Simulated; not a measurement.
# interstitial Li in V2H: molecular dynamics, part 2 of 3

The plan is to see whether the interstitial stays in its void or moves on. The start is relaxed first. Runs: 150 steps of 0.5 fs under a Langevin thermostat at 1500 K; 200 steps of 0.75 fs under a Langevin thermostat at 2100 K. The host cell (C2/m) has 12 atoms; the extra atom is the last.

DFT PBE, plane waves, PAW, scalar-relativistic, no spin polarisation. The steps go on from the part before.

**4. Run 1**

The COD entry's cell or inner coordinates are ideal or old and differ from later refinements, so a difference from it is no clean test against experiment.

150 steps of 0.5 fs under a Langevin thermostat at 1500 K, from the relaxed start.

File input.yaml:

```yaml
crystal:
  lattice:
    - [-4.46, 0.0, 0.0]
    - [0.0, -6.0, 0.0]
    - [-0.427472, 0.0, 4.439467]
  atoms:
    - { symbol: V, position: [0.80963415, 0.21461575, 0.72119955] }
    - { symbol: V, position: [0.27986111, 0.24289838, 0.20243509] }
    - { symbol: H, position: [-0.08438357, 0.24222828, 0.09295585] }
    - { symbol: V, position: [0.22832035, 0.00404776, 0.68856716] }
    - { symbol: V, position: [0.76161484, -0.01390596, 0.24013191] }
    - { symbol: H, position: [0.44240077, -0.0180004, 0.01863679] }
    - { symbol: V, position: [0.63797378, 0.79829425, 0.70874839] }
    - { symbol: V, position: [0.25758435, 0.75166129, 0.22954553] }
    - { symbol: H, position: [-0.074052, 0.75841837, 0.01384032] }
    - { symbol: V, position: [0.43301972, 0.42482012, 0.6822284] }
    - { symbol: V, position: [0.76708677, 0.49808568, 0.22036226] }
    - { symbol: H, position: [0.41645752, 0.50905854, 0.06569545] }
    - { symbol: Li, position: [1.02660502, 0.59275384, 0.70877471] }
basis:
  ecutwfc: 420.0
kpoints:
  mp_grid: { grid: [3, 2, 3] }
hamiltonian:
  xc: pbe
scf:
  occupations: { method: fermi_dirac, width: 0.1 }
  lower_state_search: "off"
md:
  timestep: 0.5
  n_steps: 150
  ensemble: nvt_langevin
  temperature: 1500.0
  initial_velocities: maxwell_boltzmann
  seed: 896597
  friction: 0.05
```

On the command line:

```
dft run input.yaml --threads 1 --pin off --max-ram 3072MiB --backend cpu --events-out ev --progress --plain --runs-dir out
```

The log of the run, shortened:

```text
Warning: md: disabling space-group detection — thermal motion breaks the input geometry's symmetry, so no spatial operation reduces the k-mesh or symmetrises the density; time reversal is kept, so that k and −k are solved as one point where they differ and the mesh holds both, and exact [...]
Warning: RAYON_NUM_THREADS=1 ignored (pool sized by the plan → 1); use --threads N
[...]
Pseudopotentials: kind: paw
Pseudopotential: V, paw, valence charge 13, recommended cutoff 420 eV (normal), V.paw
Pseudopotential: H, paw, valence charge 1, recommended cutoff 420 eV (normal), H.paw
[...]
md step    10: t =     5.00 fs  T =   891.6 K  F+E_penalty+E_count = -23564.89633325 eV  E_kin = 1.498261 eV  (7 SCF iters)
[...]
md step    20: t =    10.00 fs  T =   928.4 K  F+E_penalty+E_count = -23564.84824341 eV  E_kin = 1.560015 eV  (7 SCF iters)
[...]
md step    30: t =    15.00 fs  T =  1032.2 K  F+E_penalty+E_count = -23564.63329189 eV  E_kin = 1.734557 eV  (7 SCF iters)
[...]
md step    39: t =    19.50 fs  T =  1098.1 K  F+E_penalty+E_count = -23564.53533265 eV  E_kin = 1.845178 eV  (5 SCF iters)
md step    40: t =    20.00 fs  T =  1089.5 K  F+E_penalty+E_count = -23564.52355318 eV  E_kin = 1.830811 eV  (7 SCF iters)
```

**5. The log goes on: dynamics from the start**

Output, continued, shortened:

```text
md step    41: t =    20.50 fs  T =  1138.3 K  F+E_penalty+E_count = -23564.51698293 eV  E_kin = 1.912708 eV  (5 SCF iters)
[...]
md step    63: t =    31.50 fs  T =   892.3 K  F+E_penalty+E_count = -23563.78085154 eV  E_kin = 1.499395 eV  (5 SCF iters)
[...]
md step    85: t =    42.50 fs  T =  1050.0 K  F+E_penalty+E_count = -23563.80474218 eV  E_kin = 1.764367 eV  (6 SCF iters)
[...]
  atom   3  H     -0.38895853    -0.35933840    -0.41694979
  atom   4  V      1.39739486     0.70847605     0.71775404
  atom   5  V     -1.99070512    -1.13601678    -0.18666021
  atom   6  H      0.63416660    -0.37653670    -0.48655697
  atom   7  V      0.34493375     1.52900858     0.79503016
  atom   8  V     -1.13306862     0.27793145    -0.80532061
[...]
--- MD trajectory: 150 steps, t = 0.0 → 75.0 fs ---
  final state: T = 1196.1 K   F+E_penalty+E_count = -23563.35315498 eV   E_kin = 2.009840 eV
```

It took 14 min on 1 thread of Intel Xeon Platinum 8259CL at 2.50GHz (Skylake/Cascade Lake), shared host; peak memory 0.51 GiB.

**6. What the atoms did**

One step in 11; energies are changes from step 0; msd is the mean square displacement from the start, the centre of mass held:

| time (fs) | T (K) | potential energy change (meV/atom) | msd H (Å²) | msd Li (Å²) | msd V (Å²) |
| --- | --- | --- | --- | --- | --- |
| 0.0 | 1385 | 0.0 | 0.000 | 0.000 | 0.000 |
| 5.5 | 825 | 46.2 | 0.046 | 0.013 | 0.002 |
| 11.0 | 990 | 42.0 | 0.048 | 0.032 | 0.005 |
| 16.5 | 1136 | 64.9 | 0.047 | 0.051 | 0.011 |
| 22.0 | 1184 | 75.1 | 0.102 | 0.084 | 0.015 |
| 27.5 | 950 | 132.1 | 0.195 | 0.113 | 0.021 |
| 33.0 | 1170 | 121.9 | 0.231 | 0.093 | 0.025 |
| 38.5 | 1374 | 115.3 | 0.402 | 0.060 | 0.026 |
| 44.0 | 1179 | 119.2 | 0.442 | 0.057 | 0.026 |
| 49.5 | 1453 | 104.1 | 0.408 | 0.066 | 0.027 |
| 55.0 | 1472 | 106.1 | 0.416 | 0.067 | 0.034 |
| 60.5 | 1520 | 102.0 | 0.347 | 0.053 | 0.044 |
| 66.0 | 1180 | 120.8 | 0.314 | 0.033 | 0.051 |
| 71.5 | 1238 | 127.9 | 0.430 | 0.027 | 0.060 |
| 75.0 | 1196 | 160.2 | 0.633 | 0.029 | 0.067 |

time (fs), T (K) and a bar:
```
      0.0       1385 ########################
      3.5        978 #########
      6.5        846 #####
     10.0        928 ########
     13.0       1185 #################
     16.5       1136 ###############
     19.5       1098 ##############
     23.0       1216 ##################
     26.0       1220 ##################
     29.5        722 
     32.5        915 #######
     36.0       1178 #################
     39.0       1162 ################
     42.5       1050 ############
     45.5       1118 ##############
     49.0       1335 ######################
     52.0       1525 #############################
     55.5       1499 ############################
     58.5       1545 ##############################
     62.0       1404 #########################
     65.0       1374 ########################
     68.5       1211 ##################
     71.5       1238 ###################
     75.0       1196 #################
```

**7. Frames from the trajectory**

Extended XYZ, with forces in eV/Å:

```xyz
13
Lattice="-4.460 0.000 0.000 0.000 -6.000 0.000 -0.427 0.000 4.439" Properties=species:S:1:pos:R:3:forces:R:3 pbc="T T T" time_fs=9.5 T=748 dE=0.6284
V    -3.987   -1.226    3.179    0.879   -0.846    0.407
V    -1.356   -1.524    0.858    1.067   -0.909    0.607
H     0.376   -1.447    0.455   -0.263    0.235   -0.175
V    -1.339   -0.051    3.091   -0.485    0.983    0.397
V    -3.507    0.085    1.117   -0.017    0.144   -0.575
H    -1.948   -0.114    0.416   -0.069    1.815   -1.026
V    -3.159   -4.761    3.165    0.717   -0.537    0.148
V    -1.173   -4.537    1.023   -0.512   -0.108   -0.143
H     0.282   -4.620   -0.094    0.000   -0.031    0.389
V    -2.182   -2.527    2.990   -0.690   -0.292    0.370
V    -3.522   -2.972    0.933    0.257   -0.661    0.033
H    -1.882   -3.136    0.331   -0.053    0.176   -0.571
Li   -4.756   -3.480    3.051   -0.830    0.029    0.141
13
Lattice="-4.460 0.000 0.000 0.000 -6.000 0.000 -0.427 0.000 4.439" Properties=species:S:1:pos:R:3:forces:R:3 pbc="T T T" time_fs=19.0 T=1027 dE=0.8789
V    -4.008   -1.205    3.168    1.483   -1.046    0.008
V    -1.310   -1.579    0.830   -0.851    0.831    0.699
H     0.235   -1.302    0.334    0.707   -0.646   -0.070
V    -1.359   -0.066    3.126    0.181    1.123   -0.756
V    -3.503    0.029    1.114    1.075    0.924   -0.347
H    -2.002    0.204    0.034   -0.258   -0.150    0.741
V    -3.102   -4.683    3.169    0.031   -1.255    0.013
V    -1.076   -4.536    1.020   -1.222   -0.286    0.302
H     0.213   -4.867   -0.118    0.364    0.219   -0.374
V    -2.200   -2.536    2.971   -0.296    0.304   -0.004
V    -3.526   -2.939    0.914    0.814   -0.257   -0.604
H    -1.718   -3.196    0.201   -0.698    0.261   -0.208
Li   -4.696   -3.452    2.964   -1.331   -0.019    0.599
13
Lattice="-4.460 0.000 0.000 0.000 -6.000 0.000 -0.427 0.000 4.439" Properties=species:S:1:pos:R:3:forces:R:3 pbc="T T T" time_fs=28.0 T=794 dE=1.7283
V    -4.008   -1.245    3.092    0.948    0.113    0.757
V    -1.348   -1.619    0.845    0.820    1.173   -0.312
H     0.525   -1.550    0.374   -1.006    1.492   -0.483
V    -1.370   -0.032    3.111    0.117    0.316   -0.632
V    -3.476   -0.013    1.089    0.086    0.975   -0.707
H    -2.210    0.203   -0.073    0.770   -0.258    0.344
V    -3.068   -4.607    3.127   -0.210   -2.176   -0.256
V    -1.008   -4.496    1.018   -1.108   -0.684   -0.922
H     0.258   -4.938   -0.569   -0.429    0.164    1.258
V    -2.237   -2.558    2.935    0.818    1.370   -0.574
V    -3.541   -2.982    0.884    1.520   -1.809   -0.190
H    -1.876   -3.344   -0.024   -0.382   -0.238    0.936
Li   -4.653   -3.374    2.911   -1.944   -0.438    0.779
13
Lattice="-4.460 0.000 0.000 0.000 -6.000 0.000 -0.427 0.000 4.439" Properties=species:S:1:pos:R:3:forces:R:3 pbc="T T T" time_fs=37.5 T=1181 dE=1.4845
V    -4.018   -1.231    3.053    0.739    0.126   -0.163
V    -1.361   -1.619    0.859    0.449    1.085   -0.668
H     0.274   -1.255    0.208   -0.493   -1.013    0.261
V    -1.396    0.007    3.040    1.366    0.246    0.038
V    -3.430   -0.026    1.043    0.844    1.081   -0.404
H    -2.376   -0.356   -0.442   -0.006   -0.054    0.819
V    -3.029   -4.594    3.112   -1.730   -2.885   -0.785
V    -0.967   -4.496    1.012   -1.248   -0.098   -0.727
H     0.364   -5.042   -0.288   -0.609    0.581    0.108
V    -2.260   -2.557    2.929    0.600    1.437    0.096
V    -3.503   -3.007    0.857    0.018    0.298    0.274
H    -2.162   -3.567   -0.086    0.785    0.303    0.823
Li   -4.763   -3.331    3.009   -0.716   -1.107    0.330
13
Lattice="-4.460 0.000 0.000 0.000 -6.000 0.000 -0.427 0.000 4.439" Properties=species:S:1:pos:R:3:forces:R:3 pbc="T T T" time_fs=47.0 T=1351 dE=1.2661
V    -4.015   -1.213    3.063    0.317   -0.371   -0.238
V    -1.380   -1.647    0.847    0.946    0.311    0.880
H     0.191   -1.451    0.255    0.655   -0.104   -0.093
V    -1.407    0.021    3.048    0.644    0.059    0.452
V    -3.403   -0.026    0.977    0.404    0.328   -0.608
H    -2.197   -0.896   -0.374   -0.352    0.738   -0.497
V    -3.054   -4.654    3.064   -1.515   -0.941    0.023
V    -0.973   -4.549    1.012   -1.385    0.067    0.186
H     0.212   -4.977   -0.199    0.383    0.319   -0.548
V    -2.244   -2.542    2.957   -0.786    0.806   -0.308
V    -3.454   -3.034    0.788   -0.817    0.238    2.046
H    -2.018   -3.439    0.113    0.989   -0.139   -0.721
Li   -4.895   -3.364    3.184    0.518   -1.311   -0.575
13
Lattice="-4.460 0.000 0.000 0.000 -6.000 0.000 -0.427 0.000 4.439" Properties=species:S:1:pos:R:3:forces:R:3 pbc="T T T" time_fs=56.0 T=1625 dE=1.3983
V    -4.056   -1.273    3.037    0.350   -0.378   -0.203
V    -1.384   -1.722    0.825    2.237    0.908    0.464
H     0.557   -1.554    0.350   -1.229    0.611    0.010
V    -1.423    0.011    3.077    0.421   -0.042    0.261
V    -3.345    0.033    0.927   -0.227   -0.233   -0.639
H    -2.322   -0.823   -0.338    0.445    0.543   -0.378
V    -3.128   -4.710    2.980   -0.151    0.281   -0.120
V    -0.963   -4.566    1.023   -0.534   -0.326   -0.265
H     0.357   -4.967   -0.454   -0.813    0.021    0.956
V    -2.210   -2.471    3.019   -1.140    0.624   -1.583
V    -3.387   -3.081    0.762    0.247   -0.719    1.952
H    -1.782   -3.459   -0.029   -0.312   -0.124    0.225
Li   -4.961   -3.445    3.224    0.708   -1.167   -0.680
13
Lattice="-4.460 0.000 0.000 0.000 -6.000 0.000 -0.427 0.000 4.439" Properties=species:S:1:pos:R:3:forces:R:3 pbc="T T T" time_fs=65.5 T=1184 dE=1.5136
V    -4.047   -1.302    3.009    0.517   -0.294    0.255
V    -1.314   -1.771    0.765   -0.069    0.798    0.662
H     0.266   -1.564    0.746    1.776    0.408    0.064
V    -1.448   -0.012    3.069    1.801    0.377   -0.166
V    -3.263    0.095    0.902   -0.618   -1.918    0.074
H    -2.188   -0.584   -0.357   -0.864   -0.590    0.406
V    -3.182   -4.787    2.926    0.347    1.122    0.512
V    -0.968   -4.558    1.076   -0.307   -0.430   -0.753
H     0.356   -5.015   -0.239   -0.885    0.744   -0.418
V    -2.152   -2.374    3.020   -0.699   -0.997   -1.212
V    -3.323   -3.138    0.803   -0.711    0.744    1.206
H    -1.813   -3.517   -0.020   -0.010    0.227   -0.474
Li   -4.897   -3.565    3.210   -0.278   -0.191   -0.155
13
Lattice="-4.460 0.000 0.000 0.000 -6.000 0.000 -0.427 0.000 4.439" Properties=species:S:1:pos:R:3:forces:R:3 pbc="T T T" time_fs=75.0 T=1196 dE=2.0822
V    -4.069   -1.268    3.007    0.023   -0.876    0.432
V    -1.309   -1.766    0.723    1.655    1.228    1.040
H     0.500   -1.445    1.262   -0.389   -0.359   -0.417
V    -1.455   -0.022    3.065    1.397    0.709    0.718
V    -3.193    0.146    0.928   -1.991   -1.136   -0.187
H    -2.461   -0.459   -0.430    0.634   -0.377   -0.487
V    -3.207   -4.823    2.906    0.345    1.529    0.795
V    -0.993   -4.509    1.124   -1.133    0.278   -0.805
H     0.054   -4.846   -0.130    1.164   -0.637   -0.599
V    -2.111   -2.250    3.026   -0.177   -2.394   -1.389
V    -3.301   -3.137    0.875   -0.365    1.060   -0.109
H    -1.904   -3.660   -0.350   -0.057   -0.124    0.706
Li   -4.843   -3.654    3.204   -1.106    1.100    0.301
```

On run 1: Against a set 1500 K the second half averages 1339 K with a spread of 193 K (in equilibrium 13 atoms would scatter by about 340 K, over a far longer run). The interstitial Li13 strays up to 0.42 Å from where this run began and ends 0.17 Å from it (the host's drift taken out), so it has kept its site.

**8. Run 2**

200 steps of 0.75 fs under a Langevin thermostat at 2100 K, starting from the last frame of an earlier run, with new velocities.

File input.yaml:

```yaml
crystal:
  lattice:
    - [-4.46, 0.0, 0.0]
    - [0.0, -6.0, 0.0]
    - [-0.427472, 0.0, 4.439467]
  atoms:
    - { symbol: V, position: [0.84740326, 0.21134854, 0.6773945] }
    - { symbol: V, position: [0.27789192, 0.29442339, 0.16274508] }
    - { symbol: H, position: [-0.13946997, 0.24082419, 0.28427466] }
    - { symbol: V, position: [0.25998732, 0.00361691, 0.69046029] }
    - { symbol: V, position: [0.69586454, -0.02434667, 0.20914888] }
    - { symbol: H, position: [0.56109644, 0.07654127, -0.09692271] }
    - { symbol: V, position: [0.6562384, 0.80388867, 0.65456978] }
    - { symbol: V, position: [0.19837879, 0.75155337, 0.25326954] }
    - { symbol: H, position: [-0.00923905, 0.8076952, -0.02936587] }
    - { symbol: V, position: [0.40806537, 0.3750021, 0.68154594] }
    - { symbol: V, position: [0.72120624, 0.52286952, 0.19712858] }
    - { symbol: H, position: [0.43451961, 0.61003325, -0.07882951] }
    - { symbol: Li, position: [1.01677901, 0.6089515, 0.72178472] }
basis:
  ecutwfc: 200.0
kpoints:
  mp_grid: { grid: [3, 2, 3] }
hamiltonian:
  xc: pbe
scf:
  occupations: { method: fermi_dirac, width: 0.1 }
  lower_state_search: "off"
  max_iter: 67
md:
  timestep: 0.75
  n_steps: 200
  ensemble: nvt_langevin
  temperature: 2100.0
  initial_velocities: maxwell_boltzmann
  seed: 224939
  friction: 0.01
```

On the command line:

```
dft run input.yaml --threads 1 --pin off --max-ram 3072MiB --backend cpu --events-out ev --progress --plain --runs-dir out
```

The log of the run, shortened:

```text
Warning: md: disabling space-group detection — thermal motion breaks the input geometry's symmetry, so no spatial operation reduces the k-mesh or symmetrises the density; time reversal is kept, so that k and −k are solved as one point where they differ and the mesh holds both, and exact [...]
Warning: basis.ecutwfc = 200 eV is below the records' recommended 420 eV, and the density's cutoff is lower with it unless basis.ecutrho_ratio is high enough to keep the records' density cutoff: compare with a run at a higher cutoff
Warning: RAYON_NUM_THREADS=1 ignored (pool sized by the plan → 1); use --threads N
[...]
[... 1 set-up line as earlier in the session ...]
[...]
md step     9: t =     6.75 fs  T =  1607.3 K  F+E_penalty+E_count = -23508.08403731 eV  E_kin = 2.700807 eV  (6 SCF iters)
[...]
md step    18: t =    13.50 fs  T =  1910.4 K  F+E_penalty+E_count = -23508.32958447 eV  E_kin = 3.210167 eV  (6 SCF iters)
[...]
md step    27: t =    20.25 fs  T =  2352.8 K  F+E_penalty+E_count = -23508.54707505 eV  E_kin = 3.953656 eV  (6 SCF iters)
[...]
md step    36: t =    27.00 fs  T =  2532.8 K  F+E_penalty+E_count = -23508.38224677 eV  E_kin = 4.256041 eV  (6 SCF iters)
md step    37: t =    27.75 fs  T =  2551.1 K  F+E_penalty+E_count = -23508.42205126 eV  E_kin = 4.286785 eV  (6 SCF iters)
md step    38: t =    28.50 fs  T =  2400.6 K  F+E_penalty+E_count = -23508.43246580 eV  E_kin = 4.034000 eV  (6 SCF iters)
```

(Continued in part 3 of 3.)
